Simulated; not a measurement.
LiRh under changes of volume

One of the cells (13.179 Å³/atom); the others are scaled copies at fixed shape and fractional positions:

```
Rh Li
1.0
     2.65230    0.00000    0.00000
    -1.32615    2.29696    0.00000
     0.00000    0.00000    4.32660
Rh Li
1 1
Cartesian
  1.3262 0.7657 0.0000
  0.0000 0.0000 2.1633
```

The cell comes from a database or a generator and needn't be the stable form of this composition.

| Item | Value |
| --- | --- |
| Program | unnamed code |
| Functional | PBEsol |
| Potentials or basis | built-in PAW |
| Cutoff | 420 eV (not typed: the program's choice for these potentials) |
| k mesh | 11 × 11 × 6 |
| Occupations | fermi-dirac, width 0.05 eV |
| Spin | no spin polarisation |

| volume (Å³/atom) | energy over the lowest point (meV/atom) | pressure (GPa) |
| --- | --- | --- |
| 12.389 | ? | ? |
| 12.652 | 1.57 | 2.4 |
| 12.916 | 0.00 | -0.3 |
| 13.179 | 2.72 | -2.8 |
| 13.443 | 9.25 | -5.0 |
| 13.707 | 19.17 | -6.9 |
| 13.970 | 32.09 | -8.6 |

Q: What does the run at 12.389 Å³/atom give?

A: Energy over the lowest point 7.98 meV/atom; pressure 5.5 GPa.

Worked out: A Birch-Murnaghan fit of order 3 (a polynomial in V^(-2/3)) to the other rows has its minimum at 12.88 Å³/atom with B0 = V·E''(V) = 129 GPa and B' = 4.6 at fixed shape and positions, which overstates the stiffness. It gives 7.91 meV/atom at 12.389 Å³/atom, against the run's 7.98, and -dE/dV = 5.4 GPa, against 5.5.

Energies are extrapolated to zero smearing.

Caveats: the PAW data sets come from PBE, with cores solved anew for the run's functional, which leaves a small shift of forces and pressure.

Run times: 7 timed runs behind this (PBEsol single point; inputs of 2 atoms) took 1.2 to 1.7 s of wall time each (median 1.2 s), on 2 threads of Arm Neoverse V1. Launch command: `dft run input.yaml --threads 2 --pin off --max-ram 5120MiB --backend cpu --events-out ev --progress --plain --runs-dir out`. The hosts were shared with other jobs. The program was a development build.
